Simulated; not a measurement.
# C₃H₉ClSn: one molecule under many settings

Aim: run C₃H₉ClSn under a spread of inputs, and see what each costs and gives.

Program: an electronic-structure code, Gaussian basis. Level of theory: the settings change from run to run. These are calculated values, not measurements.

### Step 1. The molecule

The geometry comes from an earlier relaxation with PBE0-D4 in a triple-zeta def2 set; it is a stationary point, not always the lowest conformer. Sn takes a core potential in def2 sets; no spin-orbit term is included.

SMILES `[CH3][Sn]([CH3])([CH3])[Cl]`, 14 atoms, charge 0, spin multiplicity 1.

Atoms are counted from 1 here; the program's logs count them from 0.

Bond lengths: C1–Sn2 2.133 Å, C1–H6 1.090 Å, C1–H7 1.091 Å, C1–H8 1.090 Å, Sn2–C3 2.133 Å, Sn2–C4 2.133 Å, Sn2–Cl5 2.359 Å, C3–H9 1.090 Å, C3–H10 1.091 Å, C3–H11 1.090 Å, C4–H12 1.091 Å, C4–H13 1.090 Å, C4–H14 1.090 Å. Angles: Sn2–C1–H6 109.6°, Sn2–C1–H7 110.3°, Sn2–C1–H8 109.6°, H6–C1–H7 109.2°, H6–C1–H8 109.0°, H7–C1–H8 109.2°, C1–Sn2–C3 113.6°, C1–Sn2–C4 113.6°, C1–Sn2–Cl5 104.9°, C3–Sn2–C4 113.6°, C3–Sn2–Cl5 104.9°, C4–Sn2–Cl5 104.9°, Sn2–C3–H9 109.6°, Sn2–C3–H10 110.3°, Sn2–C3–H11 109.6°, H9–C3–H10 109.2°, H9–C3–H11 109.0°, H10–C3–H11 109.2° and more.

### Step 2. LC-wPBE/STO-3G

Set apart from the defaults: atoms shaken by 0.03 Å.

Contents of in.yaml:

```yaml
crystal:
  periodic: [false, false, false]
  atoms:
    - {symbol: C, position_ang: [-1.905359, 0.855777, -0.060135]}
    - {symbol: Sn, position_ang: [0.084504, 0.150397, -0.319748]}
    - {symbol: C, position_ang: [1.449014, 1.004258, 1.064993]}
    - {symbol: C, position_ang: [0.197809, -2.009214, -0.498463]}
    - {symbol: Cl, position_ang: [0.798577, 0.959405, -2.428321]}
    - {symbol: H, position_ang: [-2.515107, 0.460087, -0.877179]}
    - {symbol: H, position_ang: [-2.267988, 0.500782, 0.988825]}
    - {symbol: H, position_ang: [-1.936642, 1.903809, -0.086225]}
    - {symbol: H, position_ang: [2.445141, 0.705540, 0.829662]}
    - {symbol: H, position_ang: [1.249200, 0.616574, 2.013518]}
    - {symbol: H, position_ang: [1.444746, 2.018024, 1.023008]}
    - {symbol: H, position_ang: [-0.025968, -2.464970, 0.467318]}
    - {symbol: H, position_ang: [1.257195, -2.284787, -0.723359]}
    - {symbol: H, position_ang: [-0.403594, -2.360117, -1.279928]}
basis:
  gaussian: {orbitals: STO-3G}
hamiltonian: {xc: {name: LC-wPBE}}
output: {forces: true}
```

Run with:

```
$ dft run in.yaml --threads 2 --pin off --events-out ev --progress --plain --max-ram 32768MiB --backend cpu
```

Output, shortened:

```text
Functional definition: LC-wPBE
  name "LC-wPBE"
  cite "Vydrov & Scuseria, J. Chem. Phys. 125, 234109 (2006) doi:10.1063/1.2409292"
  cite "Heyd & Scuseria, J. Chem. Phys. 120, 7274 (2004) doi:10.1063/1.1668634"
  cite "Ernzerhof & Perdew, J. Chem. Phys. 109, 3313 (1998) doi:10.1063/1.476928"
  cite "Perdew, Burke & Ernzerhof, Phys. Rev. Lett. 77, 3865 (1996) doi:10.1103/PhysRevLett.77.3865"
  parent pbe
[...]
791 factors; integrals over basis functions are off by at most 2.8e-5 eV
280 factors; integrals over basis functions are off by at most 3.9e-6 eV
[...]
mean field -177912.30877211 eV, -6538.1567540808 hartree, gradient 2.2e-5 eV, S^2 0.000000; 0 other end points of the search recorded, 0 dependent functions left out
[...]
reference -177912.30877211 eV, -6538.1567540810 hartree; 47, 47 occupied and 13, 13 virtual orbitals, 791 factors
Total energy: -177912.30877211 eV, -6538.1567540810 hartree
Atom 0 at    -1.905359     0.855777    -0.060135 Å, force     0.792054    -3.103611     2.051980 eV/Å
Atom 1 at     0.084504     0.150397    -0.319748 Å, force     0.154465    -0.276620    -0.419005 eV/Å
Atom 2 at     1.449014     1.004258     1.064993 Å, force    -0.721397    -3.712708    -2.532157 eV/Å
Atom 3 at     0.197809    -2.009214    -0.498463 Å, force     2.776727     2.302478     1.693265 eV/Å
Atom 4 at     0.798577     0.959405    -2.428321 Å, force    -0.243828    -0.245455     0.618178 eV/Å
Atom 5 at    -2.515107     0.460087    -0.877179 Å, force    -0.359175     0.005259     0.448142 eV/Å
Atom 6 at    -2.267988     0.500782     0.988825 Å, force     0.354661     0.760426    -2.564198 eV/Å
Atom 7 at    -1.936642     1.903809    -0.086225 Å, force    -0.198024     2.021500    -0.004846 eV/Å
Atom 8 at     2.445141     0.705540     0.829662 Å, force     1.030398    -0.410105    -0.342977 eV/Å
Atom 9 at     1.249200     0.616574     2.013518 Å, force    -0.481350    -0.259536     2.212204 eV/Å
Atom 10 at     1.444746     2.018024     1.023008 Å, force    -0.339629     3.894452     0.283785 eV/Å
Atom 11 at    -0.025968    -2.464970     0.467318 Å, force    -0.398002    -0.249409    -0.211756 eV/Å
Atom 12 at     1.257195    -2.284787    -0.723359 Å, force    -0.979812     0.193232     0.067393 eV/Å
Atom 13 at    -0.403594    -2.360117    -1.279928 Å, force    -1.387086    -0.919903    -1.300007 eV/Å
Dipole moment:    -0.225026    -0.284552     0.719017 e Å
```

Run time: 3.7 s. Hardware: 2 threads of AMD EPYC 7R13, shared host.

Largest force 4.552 eV/Å, dipole 3.87 D.

### Step 3. RPBE/ANO-RCC-VTZP

Set apart from the defaults: D3(BJ) with three-body dispersion, the search for lower states set to light.

Contents of in.yaml:

```yaml
crystal:
  periodic: [false, false, false]
  atoms:
    - {symbol: C, position_ang: [-1.898551, 0.819931, -0.078619]}
    - {symbol: Sn, position_ang: [0.103412, 0.124537, -0.320758]}
    - {symbol: C, position_ang: [1.476734, 0.973423, 1.073313]}
    - {symbol: C, position_ang: [0.256604, -1.996580, -0.486444]}
    - {symbol: Cl, position_ang: [0.783393, 0.949346, -2.423340]}
    - {symbol: H, position_ang: [-2.519615, 0.433053, -0.886363]}
    - {symbol: H, position_ang: [-2.303208, 0.483144, 0.877221]}
    - {symbol: H, position_ang: [-1.912947, 1.909284, -0.109386]}
    - {symbol: H, position_ang: [2.490383, 0.659553, 0.824632]}
    - {symbol: H, position_ang: [1.238608, 0.645629, 2.086552]}
    - {symbol: H, position_ang: [1.419452, 2.060781, 1.026266]}
    - {symbol: H, position_ang: [-0.034242, -2.471500, 0.451992]}
    - {symbol: H, position_ang: [1.284607, -2.270857, -0.722718]}
    - {symbol: H, position_ang: [-0.397726, -2.348943, -1.283647]}
basis:
  gaussian: {orbitals: ANO-RCC-VTZP}
hamiltonian: {xc: {name: RPBE}, dispersion: d3bjatm}
scf: {lower_state_search: light}
output: {forces: true}
```

Run with:

```
$ dft run in.yaml --threads 2 --pin off --events-out ev --progress --plain --max-ram 32768MiB --backend cuda --devices 0, --max-vram 18GiB
```

Output, shortened:

```text
Functional definition: RPBE
  name "RPBE"
  cite "Hammer, Hansen & Nørskov, Phys. Rev. B 59, 7413 (1999) doi:10.1103/PhysRevB.59.7413"
  cite "Perdew, Burke & Ernzerhof, Phys. Rev. Lett. 77, 3865 (1996) doi:10.1103/PhysRevLett.77.3865"
[...]
2139 factors; their error is unknown
[...]
mean field -183893.12681598 eV, -6757.9477632490 hartree, gradient 3.0e-5 eV, S^2 0.000000; 0 other end points of the search recorded, 0 dependent functions left out
[...]
reference -183893.12689620 eV, -6757.9477661969 hartree; 47, 47 occupied and 271, 271 virtual orbitals, 2139 factors
Total energy: -183895.08133911 eV, -6758.0195906494 hartree
Relativity: scalar
Atom 0 at    -1.898551     0.819931    -0.078619 Å, force    -0.144527     0.052519     0.013064 eV/Å
Atom 1 at     0.103412     0.124537    -0.320758 Å, force    -0.042494    -0.051582     0.131449 eV/Å
[...]
Atom 4 at     0.783393     0.949346    -2.423340 Å, force     0.088770     0.107749    -0.274697 eV/Å
Atom 5 at    -2.519615     0.433053    -0.886363 Å, force    -0.071212    -0.083354    -0.151748 eV/Å
Atom 6 at    -2.303208     0.483144     0.877221 Å, force    -0.035351    -0.075742     0.171523 eV/Å
Atom 7 at    -1.912947     1.909284    -0.109386 Å, force     0.038220     0.182916    -0.011622 eV/Å
Atom 8 at     2.490383     0.659553     0.824632 Å, force     0.155501    -0.073293    -0.074242 eV/Å
Atom 9 at     1.238608     0.645629     2.086552 Å, force    -0.070810    -0.077079     0.159474 eV/Å
Atom 10 at     1.419452     2.060781     1.026266 Å, force    -0.037702     0.179469    -0.037836 eV/Å
Atom 11 at    -0.034242    -2.471500     0.451992 Å, force    -0.056781    -0.045978     0.176245 eV/Å
Atom 12 at     1.284607    -2.270857    -0.722718 Å, force     0.182703    -0.006122    -0.040323 eV/Å
Atom 13 at    -0.397726    -2.348943    -1.283647 Å, force    -0.120698    -0.020278    -0.141792 eV/Å
Dipole moment:    -0.198503    -0.240808     0.613863 e Å
```

Run time: 17 s. Hardware: 1 × H100 (card shared with other runs) with 2 threads of AMD EPYC 7R13, shared host; peak host memory 1.1 GiB.

Largest force 0.308 eV/Å, dipole 3.31 D.

### Step 4. CCSD(T)/def2-TZVPP

Options: density fitting with def2-universal-jkfit.

Changes to in.yaml since step 3:

```diff
@@ -18,5 +18,4 @@
 basis:
-  gaussian: {orbitals: ANO-RCC-VTZP}
-hamiltonian: {xc: {name: RPBE}, dispersion: d3bjatm}
-scf: {lower_state_search: light}
-output: {forces: true}
+  gaussian: {orbitals: def2-TZVPP, fitting: {mean_field: def2-universal-jkfit}}
+hamiltonian: {xc: {name: HF}}
+correlation: {method: ccsd_t}
```

Same command.

Output, shortened:

```text
Functional definition: HF
  name "HF"
  cite "Fock, Z. Phys. 61, 126 (1930) doi:10.1007/BF01340294"
  parent pbe
[...]
733 factors; integrals over basis functions are off by at most 1.4e0 eV
[...]
mean field -21546.31957234 eV, -791.8126396634 hartree, gradient 1.5e-6 eV, S^2 0.000000; 0 other end points of the search recorded, 0 dependent functions left out
12 core orbitals not correlated: weight in the atoms' cores, before any rotation towards them, 1.000 or more for the frozen orbitals, at most 0.000 for the correlated occupied ones
reference -21546.31957234 eV, -791.8126396634 hartree; 21, 21 occupied and 278, 278 virtual orbitals, 733 factors
second order -28.83482822 eV of doubles, -0.00000000 eV of singles
cycle   1  -29.49147250 eV  change   -6.6e-1 eV  update   1.1e-1
[...]
cycle   8  -30.25188818 eV  change   -1.3e-5 eV  update   3.1e-5
perturbative correction -1.13093538 eV, -0.0415611087 hartree
Total energy: -21577.70239590 eV, -792.9659371573 hartree
```

It took 16 s on 1 × H100 (card shared with other runs) with 2 threads of AMD EPYC 7R13, shared host; peak host memory 0.8 GiB.

T1 0.010.

### Step 5. BLYP/def2-TZVPP

Changes to in.yaml since step 4:

```diff
@@ -18,4 +18,4 @@
 basis:
-  gaussian: {orbitals: def2-TZVPP, fitting: {mean_field: def2-universal-jkfit}}
-hamiltonian: {xc: {name: HF}}
-correlation: {method: ccsd_t}
+  gaussian: {orbitals: def2-TZVPP}
+hamiltonian: {xc: {name: BLYP}}
+output: {forces: true}
```

The command is unchanged.

Output, shortened:

```text
Functional definition: BLYP
  name "BLYP"
  cite "Becke, Phys. Rev. A 38, 3098 (1988) doi:10.1103/PhysRevA.38.3098"
  cite "Lee, Yang & Parr, Phys. Rev. B 37, 785 (1988) doi:10.1103/PhysRevB.37.785"
[...]
1753 factors; their error is unknown
[...]
mean field -21611.71156381 eV, -794.2157510259 hartree, gradient 3.0e-5 eV, S^2 0.000000; 0 other end points of the search recorded, 0 dependent functions left out
[...]
reference -21611.71202527 eV, -794.2157679842 hartree; 33, 33 occupied and 278, 278 virtual orbitals, 1753 factors
Total energy: -21611.71202527 eV, -794.2157679842 hartree
Atom 0 at    -1.898551     0.819931    -0.078619 Å, force    -0.416678     0.142250     0.055111 eV/Å
Atom 1 at     0.103412     0.124537    -0.320758 Å, force    -0.043291    -0.052517     0.133821 eV/Å
Atom 2 at     1.476734     0.973423     1.073313 Å, force     0.283199     0.174091     0.293979 eV/Å
[...]
Atom 4 at     0.783393     0.949346    -2.423340 Å, force     0.199719     0.242342    -0.617801 eV/Å
Atom 5 at    -2.519615     0.433053    -0.886363 Å, force    -0.098063    -0.043428    -0.097426 eV/Å
Atom 6 at    -2.303208     0.483144     0.877221 Å, force    -0.070800    -0.038362     0.128225 eV/Å
Atom 7 at    -1.912947     1.909284    -0.109386 Å, force    -0.021308     0.143342     0.000846 eV/Å
Atom 8 at     2.490383     0.659553     0.824632 Å, force     0.140279    -0.032749    -0.016021 eV/Å
Atom 9 at     1.238608     0.645629     2.086552 Å, force    -0.019427    -0.035859     0.145786 eV/Å
Atom 10 at     1.419452     2.060781     1.026266 Å, force     0.004760     0.144538     0.009508 eV/Å
Atom 11 at    -0.034242    -2.471500     0.451992 Å, force    -0.037254    -0.081123     0.122300 eV/Å
Atom 12 at     1.284607    -2.270857    -0.722718 Å, force     0.130678    -0.055462    -0.028792 eV/Å
Atom 13 at    -0.397726    -2.348943    -1.283647 Å, force    -0.082090    -0.065329    -0.100122 eV/Å
Dipole moment:    -0.192588    -0.233627     0.595554 e Å
```

Wall time 13 s (1 × H100 (card shared with other runs) with 2 threads of AMD EPYC 7R13, shared host); peak host memory 0.84 GiB.

Largest force 0.693 eV/Å, dipole 3.21 D.

(Continued in part 2 of 2.)
